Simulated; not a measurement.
# LiCl: a closer look at a trial structure, part 2 of 2

Aim: for this structure of LiCl, see whether it has a gap, which orbitals make up the states near it and how charge is shared, tighten the relaxation, compute its phonons and locate the band edges and the effective masses.

DFT PBE, scalar-relativistic, plane waves, PAW. Earlier steps stand in the parts before.

### 4 A run with other settings

Input file input.yaml:

```yaml
crystal:
  lattice:
    - [3.7693065211, 0.0, 0.0]
    - [-1.8846532606, 3.2643152019, 0.0]
    - [0.0, 0.0, 9.2519529689]
  atoms:
    - { symbol: Li, position: [0.0, 0.5, 0.3333333333] }
    - { symbol: Li, position: [0.5, 0.0, 0.0] }
    - { symbol: Li, position: [0.5, 0.5, 0.6666666667] }
    - { symbol: Cl, position: [0.5, 0.5, 0.1666666667] }
    - { symbol: Cl, position: [0.0, 0.5, 0.8333333333] }
    - { symbol: Cl, position: [0.5, 0.0, 0.5] }
basis:
  ecutwfc: 420
kpoints:
  mp_grid: { grid: [6, 6, 4] }
hamiltonian:
  xc: pbe
scf:
  occupations: { method: fixed }
  mixing: { algorithm: anderson, beta: 0.005, ndim: 1 }
  max_iter: 75
output:
  forces: true
  eigenvalues: true
  stress: true
```

Launch:

```sh
dft run input.yaml --threads 1 --pin off --max-ram 2560MiB --backend cpu --events-out ev --progress --plain --runs-dir out
```

Log:

```text
Warning: RAYON_NUM_THREADS=1 ignored (pool sized by the plan → 1); use --threads N
Engine: dft, x86_64-unknown-linux-gnu
Pseudopotentials: kind: paw
Pseudopotential: Li, paw, valence charge 3, recommended cutoff 420 eV (normal), Li.paw
Pseudopotential: Cl, paw, valence charge 7, recommended cutoff 420 eV (normal), Cl.paw
Functional definition: PBE
  parameter kappa = 0.804
  parameter beta = 0.06672455060314922
  exchange = pbe_x(kappa = kappa, mu = beta*pi^2/3)
  correlation = pbe_c(beta = beta)
Crystal: 6 atoms, lattice volume = 113.838 Å³
Basis set: ecut = 420 eV, 2227 PW (Γ), exchange–correlation on 54×54×128 points (8 copies of the dense FFT grid, shifted against one another)
Bands: 21, of which v1, the nominal top of the filled ones, is band 15 counted from 1 (14 counted from 0)
Symmetry: 12 space group operations
Space group: P6422 (ITA 181), of the structure as read, at distance tolerance 4.8e-5 Å
k-points: 21 of 144 (time reversal used)
Non-local potential: Li, projectors of the file, l = 0: 3, l = 1: 2, l = 2: 1
Non-local potential: Cl, projectors of the file, l = 0: 2, l = 1: 2, l = 2: 2
PAW form: soft (Blöchl's): semilocal exchange-correlation on the pseudo side does not see the compensation charge
PAW one-centre angular grid: Li, 110 points (default); XC on 64 Gauss nodes
PAW one-centre angular grid: Cl, 110 points (default); XC on 64 Gauss nodes
Initial density: superposition of atomic densities (neutral atoms: chi_scale 0, normalization atom), corrected by the library's trained network
Initial wavefunctions: pseudopotential atomic-orbital guess
Functional: x = pbe(κ = 0.804, μ = 0.2195149727645171), c = pbe(β = 0.06672455060314922)
SCF iter   1: F=—  HF=-3863.304967 eV  |F-HF|=—  |Δ(HF+E_count)|=         —  Δρ=4.18e-4  dr2=9.10e-5  ethr=1.77e-3  ⟨swp⟩=4.9  Hψ=1853  notcnv=0  defer=74
preconditioner: auto → Resta (q_TF=auto, 2.185 Å⁻¹)  ε∞=2.9  [insulator: Δε(μ)=5.704 eV  Ē_g=12.477 eV  n_scr=24 (ndim 1)  ℏωp=17.0 eV  f_vac=0.000  ε∞_Penn≈2.9]
SCF iter   2: F=—  HF=-3863.304150 eV  |F-HF|=—  |Δ(HF+E_count)|=   8.17e-4  Δρ=3.91e-4  dr2=1.10e-4  ethr=3.03e-7  ⟨swp⟩=2.1  Hψ=950  notcnv=0  defer=83
SCF iter   3: F=—  HF=-3863.304148 eV  |F-HF|=—  |Δ(HF+E_count)|=   1.76e-6  Δρ=3.89e-4  dr2=1.09e-4  ethr=3.03e-7  ⟨swp⟩=1.0  Hψ=407  notcnv=0  defer=83
SCF iter   4: F=—  HF=-3863.304146 eV  |F-HF|=—  |Δ(HF+E_count)|=   1.75e-6  Δρ=3.87e-4  dr2=1.08e-4  ethr=3.03e-7  ⟨swp⟩=1.0  Hψ=407  notcnv=0  defer=62
automatic band count: iteration 4 solves 20 bands in place of 21: the levels show a gap, and the empty bands left out lie too high to hold charge; the band table lists the bands solved (type scf.n_extra_bands for more)
SCF iter   5: F=—  HF=-3863.304145 eV  |F-HF|=—  |Δ(HF+E_count)|=   1.72e-6  Δρ=3.86e-4  dr2=1.07e-4  ethr=3.03e-7  ⟨swp⟩=1.0  Hψ=407  notcnv=0  defer=62
SCF iter   6: F=—  HF=-3863.304143 eV  |F-HF|=—  |Δ(HF+E_count)|=   1.69e-6  Δρ=3.84e-4  dr2=1.06e-4  ethr=3.03e-7  ⟨swp⟩=1.0  Hψ=407  notcnv=0  defer=62
SCF iter   7: F=—  HF=-3863.304141 eV  |F-HF|=—  |Δ(HF+E_count)|=   1.65e-6  Δρ=3.82e-4  dr2=1.05e-4  ethr=3.03e-7  ⟨swp⟩=1.0  Hψ=407  notcnv=0  defer=62
SCF iter   8: F=—  HF=-3863.304140 eV  |F-HF|=—  |Δ(HF+E_count)|=   1.62e-6  Δρ=3.80e-4  dr2=1.04e-4  ethr=3.03e-7  ⟨swp⟩=1.0  Hψ=407  notcnv=0  defer=62
SCF iter   9: F=—  HF=-3863.304138 eV  |F-HF|=—  |Δ(HF+E_count)|=   1.59e-6  Δρ=3.79e-4  dr2=1.03e-4  ethr=3.03e-7  ⟨swp⟩=1.0  Hψ=407  notcnv=0  defer=62
SCF iter  10: F=—  HF=-3863.304136 eV  |F-HF|=—  |Δ(HF+E_count)|=   1.56e-6  Δρ=3.77e-4  dr2=1.02e-4  ethr=3.03e-7  ⟨swp⟩=1.0  Hψ=407  notcnv=0  defer=62
[... 55 lines left out ...]
SCF iter  66: F=—  HF=-3863.304086 eV  |F-HF|=—  |Δ(HF+E_count)|=   4.41e-7  Δρ=2.95e-4  dr2=6.33e-5  ethr=2.13e-7  ⟨swp⟩=1.0  Hψ=407  notcnv=0  defer=62
SCF iter  67: F=—  HF=-3863.304085 eV  |F-HF|=—  |Δ(HF+E_count)|=   4.29e-7  Δρ=2.94e-4  dr2=6.28e-5  ethr=2.11e-7  ⟨swp⟩=1.0  Hψ=407  notcnv=0  defer=62
SCF iter  68: F=—  HF=-3863.304085 eV  |F-HF|=—  |Δ(HF+E_count)|=   4.18e-7  Δρ=2.92e-4  dr2=6.22e-5  ethr=2.09e-7  ⟨swp⟩=1.0  Hψ=407  notcnv=0  defer=62
SCF iter  69: F=—  HF=-3863.304085 eV  |F-HF|=—  |Δ(HF+E_count)|=   4.06e-7  Δρ=2.91e-4  dr2=6.17e-5  ethr=2.07e-7  ⟨swp⟩=1.0  Hψ=407  notcnv=0  defer=62
SCF iter  70: F=—  HF=-3863.304084 eV  |F-HF|=—  |Δ(HF+E_count)|=   3.95e-7  Δρ=2.90e-4  dr2=6.12e-5  ethr=2.06e-7  ⟨swp⟩=1.0  Hψ=407  notcnv=0  defer=62
SCF iter  71: F=—  HF=-3863.304084 eV  |F-HF|=—  |Δ(HF+E_count)|=   3.84e-7  Δρ=2.89e-4  dr2=6.07e-5  ethr=2.04e-7  ⟨swp⟩=1.0  Hψ=407  notcnv=0  defer=62
SCF iter  72: F=—  HF=-3863.304084 eV  |F-HF|=—  |Δ(HF+E_count)|=   3.74e-7  Δρ=2.87e-4  dr2=6.02e-5  ethr=2.02e-7  ⟨swp⟩=1.0  Hψ=407  notcnv=0  defer=62
SCF iter  73: F=—  HF=-3863.304083 eV  |F-HF|=—  |Δ(HF+E_count)|=   3.63e-7  Δρ=2.86e-4  dr2=5.97e-5  ethr=2.01e-7  ⟨swp⟩=7.4  Hψ=1694  notcnv=0
SCF iter  74: F=—  HF=-3863.304083 eV  |F-HF|=—  |Δ(HF+E_count)|=   3.53e-7  Δρ=2.85e-4  dr2=5.92e-5  ethr=1.99e-7  ⟨swp⟩=1.0  Hψ=923  notcnv=0
SCF iter  75: F=—  HF=-3863.304082 eV  |F-HF|=—  |Δ(HF+E_count)|=   3.43e-7  Δρ=2.84e-4  dr2=5.87e-5  ethr=1.97e-7  ⟨swp⟩=6.2  Hψ=2364  notcnv=0
automatic band count: iteration 75 solves 21 bands in place of 20: the SCF can't look for a level among the bands left out, or has no iteration left to take one in, so it keeps every band
Error: did not converge after 75 iterations: dr2 = 5.87e-5 (threshold 1.00e-7), under the density mixer `anderson`; at k-index 0, counted from 0 in this SCF's own list of k-points, the highest band that the last eigensolve's fill by count filled, 0.792695 eV, and the lowest that it left empty, 6.496801 eV, lay 5.704e0 eV apart, the closest at any k-point: where those lie closer than the levels still move from one iteration to the next, and no symmetry of the run holds them equal, such a fill need not settle, and opposed starting moments at zero total moment, or else a narrow smearing, may settle it (`scf.occupations.method`, Limitations, in the input reference); raise `scf.max_iter`, which need not help a stalled SCF, or adjust the mixing (`scf.mixing`) or, under a smearing, its width (`scf.occupations.width`, in either direction: another width is another result); this SCF holds its density and magnetisation to the symmetry operations that it keeps, and cannot end on a state that breaks one of them: if the state sought breaks one, re-run with `crystal.symmetry.detect: false`, without `crystal.symmetry.time_reversal: true`, on a non-collinear deck whose state breaks time reversal, with `crystal.symmetry.time_reversal: false` beside it (there exact exchange or a DFT+U term alone can polarise the run; a magnetic state wants starting moments), where the deck allows it (that run may end on another state, and need not converge either); this run sums exchange and correlation on more points than the dense box has (`basis.xc_grid`), where a deck that converges on the dense box may not converge: try another level (where the key is left out runs that use forces, runs that use the stress, dielectric runs by a finite field, finite-displacement phonons, runs of phonons.displacement_patterns under a GGA or a meta-GGA, phonons by method: dfpt, dielectric runs by the response, runs on support functions, runs on PAW files under a meta-GGA or a hybrid on one, runs at kind: all_electron or under a hybrid on a GGA, runs under a text's formulas of a gradient, and runs on PAW files that evaluate rPW86 or Becke's exchange or LYP's correlation can take a finer level, which can go by the root key accuracy; a number is taken as typed), or, where it is served, `1`, the dense box, on which forces and the stress change with where the atoms sit on the grid; a lower level also moves a field's Born charges, by the response (dielectric, § Limitations, in the input reference) or by a finite field; under a meta-GGA, try another mixer (`scf.mixing.algorithm: broyden`); mind that the stability of the state on which such a run converges can go unchecked at the default of `scf.lower_state_search`; see `basis.xc_grid`, Limitations
```

It took 5.4 s on 1 thread of AMD EPYC 9R45 (Zen 5), shared host; peak memory 0.34 GiB.

Residual by cycle in both runs. The quantity is the density residual dr2, in eV.

| cycle | this run | step 3 |
| --- | --- | --- |
| 1 | 9.1e-5 | 9.1e-5 |
| 8 | 1.0e-4 | - |
| 14 | 9.9e-5 | - |
| 21 | 9.3e-5 | - |
| 28 | 8.7e-5 | - |
| 35 | 8.2e-5 | - |
| 41 | 7.8e-5 | - |
| 48 | 7.4e-5 | - |
| 55 | 6.9e-5 | - |
| 62 | 6.6e-5 | - |
| 68 | 6.2e-5 | - |
| 75 | 5.9e-5 | - |

### 5 Diagnosis

No self-consistency after 75 cycles. The density residual dr2 creeps down, from 9.1e-5 to 5.9e-5 eV (threshold 1.0e-7), too slowly to finish within the cap. At the rate of its last cycles it would need about 760 more. Its last energy is not a result.

The suspect setting: scf.mixing.algorithm is anderson; scf.mixing.beta is 0.005; scf.mixing.ndim is 1. The mixing step is so small that the density hardly moves per cycle. Several mixing settings were changed at once, so this run can't tell how much each is to blame.

Fix: delete scf.mixing.algorithm, scf.mixing.beta and scf.mixing.ndim (the default then holds).

### 6 Force constants and dispersion

Input file input.yaml:

```yaml
crystal:
  lattice:
    - [3.7693065211, 0.0, 0.0]
    - [-1.8846532606, 3.2643152019, 0.0]
    - [0.0, 0.0, 9.2519529689]
  atoms:
    - { symbol: Li, position: [0.0, 0.5, 0.3333333333] }
    - { symbol: Li, position: [0.5, 0.0, 0.0] }
    - { symbol: Li, position: [0.5, 0.5, 0.6666666667] }
    - { symbol: Cl, position: [0.5, 0.5, 0.1666666667] }
    - { symbol: Cl, position: [0.0, 0.5, 0.8333333333] }
    - { symbol: Cl, position: [0.5, 0.0, 0.5] }
basis:
  ecutwfc: 420
kpoints:
  mp_grid: { grid: [6, 6, 4] }
hamiltonian:
  xc: pbe
scf:
  occupations: { method: fixed }
output:
  eigenvalues: true
phonons:
  method: dfpt
  dielectric: true
  rigid_motions: translations
  eigenvectors: true
  qmesh: [2, 2, 1]
  temperatures: { t_max: 1000, t_step: 100 }
  qpath:
    path:
      - [[0.0, 0.0, 0.0], [0.5, 0.0, 0.0], [0.33333333, 0.33333333, 0.0], [0.0, 0.0, 0.0], [0.0, 0.0, 0.5], [0.5, 0.0, 0.5], [0.33333333, 0.33333333, 0.5], [0.0, 0.0, 0.5]]
      - [[0.5, 0.0, 0.5], [0.5, 0.0, 0.0]]
      - [[0.33333333, 0.33333333, 0.5], [0.33333333, 0.33333333, 0.0]]
    npoints: 8
```

Launch:

```sh
dft run input.yaml --threads 1 --pin off --max-ram 2560MiB --backend cpu --events-out ev --progress --plain --runs-dir out
```

Log (excerpt; [...] marks lines left out):

```text
Warning: phonons: the dynamical matrix that this run interpolates holds no multipole term above the dipole-dipole one, and a site of this crystal is no centre of inversion, so its interpolated transverse optical and acoustic branches and sound speeds can stay off near Gamma, and the [...]
Warning: RAYON_NUM_THREADS=1 ignored (pool sized by the plan → 1); use --threads N
[...]
[... 4 set-up lines as earlier in the session ...]
[...]
Crystal: 6 atoms, lattice volume = 113.838 Å³
Basis set: ecut = 420 eV, 2227 PW (Γ), exchange–correlation on 54×54×144 points (8 copies of the dense FFT grid, shifted against one another)
Bands: 21, of which v1, the nominal top of the filled ones, is band 15 counted from 1 (14 counted from 0)
[... 1 set-up line as earlier in the session ...]
k-points: 76 of 144 (irreducible under 1 space group operation, time reversal used)
[...]
        423.70      2             0.0000
        427.35      1            16.0141
--- Phonons (arbitrary-q DFPT): 2 irreducible q on the 2×2×1 mesh ---
  q = [0.0000, 0.0000, 0.0000] (star 1, of the zone-centre solve; hermiticity 2.82e-6, symmetrization 8.92e-7): -42.65 -0.00 0.00 0.00 43.69 43.69 76.84 159.33 177.66 177.66 191.47 191.47 268.80 275.20 275.20 287.84 423.70 423.70
  q = [0.0000, -0.5000, 0.0000] (star 3, 12 solved perturbations in 594 linear systems a pass and spin channel, the states on 60 of 144 k-point pairs; hermiticity 1.63e-7, symmetrization 1.12e-10): 81.45 86.41 94.06 104.05 112.77 131.59 164.15 167.66 194.18 201.17 221.54 261.12 269.87 [...]
  sum rule: each row above includes the acoustic sum rule's correction from the zone centre's row sums; it moved no ω² by more than (0.64 cm⁻¹)²
  mesh force constants: q→R imaginary residual 8.93e-18; ASR residual 2.041e-5 → 0.000e0 eV/Å²; symmetrization residual 2.220e-15 eV/Å²
  interpolated dispersion: 76 rows × 18 modes
  density of states and harmonic sums: on the 20×20×7 q-mesh, interpolated from the force constants of a 2×2×1 supercell (with the dipole–dipole term)
  largest difference from the sums on the solved wave vectors: F 1.91e-1 eV, S 2.73e-4 and C_V 8.09e-5 eV/K
[...]
```

It took 85 s on 1 thread of AMD EPYC 9R45 (Zen 5), shared host; peak memory 1.1 GiB.

Frequencies at the path's corners, from the force constants of the 2×2×1 mesh (cm⁻¹):

```
point                                                             frequencies
    M    81 86 94 104 113 132 164 168 194 201 222 261 270 283 286 291 347 378
    K    90 90 92 134 134 141 166 167 167 223 223 265 278 278 278 314 339 339
    A     30i 30i 10 45 58 58 101 101 174 174 197 207 272 283 283 422 426 426
    L    80 85 88 101 122 139 149 177 179 207 231 255 270 276 288 304 346 376
    H  75 107 116 116 128 128 166 166 179 214 256 256 271 276 276 317 317 355
```

Phonon density of states in bins of 20 cm⁻¹:

(bin centre (cm⁻¹), share of modes (%)): (-40, 0.0), (-20, 0.1), (0, 0.3), (20, 0.6), (40, 1.8), (60, 4.6), (80, 8.4), (100, 9.7), (120, 5.9), (140, 5.6), (160, 5.8), (180, 8.0), (200, 5.6), (220, 4.3), (240, 1.7), (260, 7.8), (280, 9.8), (300, 5.2), (320, 1.3), (340, 3.3), (360, 3.2), (380, 3.6), (400, 2.2), (420, 0.9)

With imaginary modes the harmonic sums leave part of the spectrum out, so they are not quoted.

### 7 Band edges anywhere in the zone

Input file input.yaml:

```yaml
crystal:
  lattice:
    - [3.7693065211, 0.0, 0.0]
    - [-1.8846532606, 3.2643152019, 0.0]
    - [0.0, 0.0, 9.2519529689]
  atoms:
    - { symbol: Li, position: [0.0, 0.5, 0.3333333333] }
    - { symbol: Li, position: [0.5, 0.0, 0.0] }
    - { symbol: Li, position: [0.5, 0.5, 0.6666666667] }
    - { symbol: Cl, position: [0.5, 0.5, 0.1666666667] }
    - { symbol: Cl, position: [0.0, 0.5, 0.8333333333] }
    - { symbol: Cl, position: [0.5, 0.0, 0.5] }
basis:
  ecutwfc: 420
kpoints:
  mp_grid: { grid: [6, 6, 4] }
  band_path: { path: [VBM, CBM], npoints: 2 }
hamiltonian:
  xc: pbe
scf:
  occupations: { method: gaussian, width: 0.02 }
output:
  forces: false
  stress: false
  eigenvalues: true
checkpoint:
  read: start.run
  write: ck
  compress: false
  write_wavefunctions: false
  write_every: 100000
```

Launch:

```sh
dft run input.yaml --threads 1 --pin off --max-ram 2560MiB --backend cpu --events-out ev --progress --plain --runs-dir out
```

Log (excerpt; [...] marks lines left out):

```text
[...]
SCF converged after 3 iterations
Free energy (F): -3863.304122 eV
[...]
E sigma→0 (E₀):  -3863.304122 eV
Fermi energy:    3.640406 eV
[...]
--- Band table (eV; the first three rows and the last of 21) ---
  k-point 0: bands = ["-42.7199", "-42.7184", "-42.7184", "-12.3723", "-12.0682", "-12.0682", "-1.2436", "-1.2436", "0.0336", "0.4487", "0.4487", "0.5786", "0.6451", "0.6451", "0.7894", "6.4914", "7.6279", "7.6279", "11.2155", "11.2155", "11.5399"]
[...]
```

It took 2.6 s on 1 thread of AMD EPYC 9R45 (Zen 5), shared host; peak memory 0.37 GiB.

start.run is the saved state of the run that this one goes on from.

### 8 Eigenvalues a small step from each edge

Edit input.yaml of step 7 so:

```diff
@@ -16,3 +16,2 @@
   mp_grid: { grid: [6, 6, 4] }
-  band_path: { path: [VBM, CBM], npoints: 2 }
 hamiltonian:
@@ -25,2 +24,35 @@
   eigenvalues: true
+  eigenstates:
+    kpoints:
+      - [0.0, 0.0, 0.0]
+      - [0.011998075, -0.005999038, 0.0]
+      - [-0.011998075, 0.005999038, 0.0]
+      - [0.0, 0.010390638, 0.0]
+      - [0.0, -0.010390638, 0.0]
+      - [0.0, 0.0, 0.029449881]
+      - [0.0, 0.0, -0.029449881]
+      - [0.00848392, 0.00310533, 0.0]
+      - [-0.00848392, -0.00310533, 0.0]
+      - [0.00848392, -0.00424196, 0.020824211]
+      - [-0.00848392, 0.00424196, -0.020824211]
+      - [0.0, 0.007347291, 0.020824211]
+      - [0.0, -0.007347291, -0.020824211]
+      - [0.006927092, 0.002535492, 0.017002897]
+      - [-0.006927092, -0.002535492, -0.017002897]
+      - [0.0, 0.0, 0.0]
+      - [0.011998075, -0.005999038, 0.0]
+      - [-0.011998075, 0.005999038, 0.0]
+      - [0.0, 0.010390638, 0.0]
+      - [0.0, -0.010390638, 0.0]
+      - [0.0, 0.0, 0.029449881]
+      - [0.0, 0.0, -0.029449881]
+      - [0.00848392, 0.00310533, 0.0]
+      - [-0.00848392, -0.00310533, 0.0]
+      - [0.00848392, -0.00424196, 0.020824211]
+      - [-0.00848392, 0.00424196, -0.020824211]
+      - [0.0, 0.007347291, 0.020824211]
+      - [0.0, -0.007347291, -0.020824211]
+      - [0.006927092, 0.002535492, 0.017002897]
+      - [-0.006927092, -0.002535492, -0.017002897]
+    e_range: [-7.202086, 7.202086]
 checkpoint:
```

Launch:

```sh
dft run input.yaml --threads 1 --pin off --max-ram 2560MiB --backend cpu --events-out ev --progress --plain --runs-dir out
```

Log (excerpt; [...] marks lines left out):

```text
[...]
NSCF: frozen V_eff on 30 k-points
SCF converged after 3 iterations
Free energy (F): -3863.304122 eV
[...]
E sigma→0 (E₀):  -3863.304122 eV
Fermi energy:    3.640406 eV
[...]
--- Band table (eV; the first three rows and the last of 21) ---
  k-point 0: bands = ["-42.7199", "-42.7184", "-42.7184", "-12.3723", "-12.0682", "-12.0682", "-1.2436", "-1.2436", "0.0336", "0.4487", "0.4487", "0.5786", "0.6451", "0.6451", "0.7894", "6.4914", "7.6279", "7.6279", "11.2155", "11.2155", "11.5399"]
[...]
```

Wall time 2.4 s (1 thread of AMD EPYC 9R45 (Zen 5), shared host); peak memory 0.36 GiB.

The search puts the valence top at k = (0.000, 0.000, 0.000) and the conduction bottom at (0.000, 0.000, 0.000), 5.70 eV apart.

Effective masses from the curvature, by central differences over 0.02 1/Å, in electron masses along Cartesian directions (n/a: flat, of the wrong sign, or not an extremum):

```csv
carrier,band,x,y,z,[110],[101],[011],[111]
hole,15,1.16,1.16,7.81,1.16,2.01,2.01,1.61
electron,16,0.47,0.47,0.51,0.47,0.49,0.49,0.48
```

### 9 Outcome

What follows sums up all 2 parts.

| quantity | value |
| --- | --- |
| gap | 5.70 eV, direct on the path |
| Bader charges | Li +0.90, Cl -0.90 e |
| highest frequency on the q mesh (Γ without the LO field) | 424 cm⁻¹ |
| lowest mode on the q mesh | 43i cm⁻¹ at q = (0.000, 0.000, 0.000) |
| gap over the zone | 5.70 eV, direct |
| valence top, conduction bottom (fractional k) | (0.000, 0.000, 0.000), (0.000, 0.000, 0.000) |
| hole masses | 1.16 to 7.81 m0 along the directions sampled |
| electron masses | 0.47 to 0.51 m0 along the directions sampled |

In words: The gap is 5.70 eV, with the valence top at Γ and the conduction bottom at Γ on the path. Of the projected weight, the top eV of the valence band is Cl 3p (99 %), and the lowest eV of the conduction band Li 2s (70 %) and Cl 3s (22 %). Bader charges of up to 0.9 e point to largely ionic bonding. A mode at q = (0.00, 0.00, 0.00) is imaginary (43i cm⁻¹); the crystal would distort at that wave vector. The q mesh is coarse, so values between its points are rough. The curvatures give 0.47 to 0.51 m0 for electrons and 1.16 to 7.81 m0 for holes. These cover the sampled directions only.
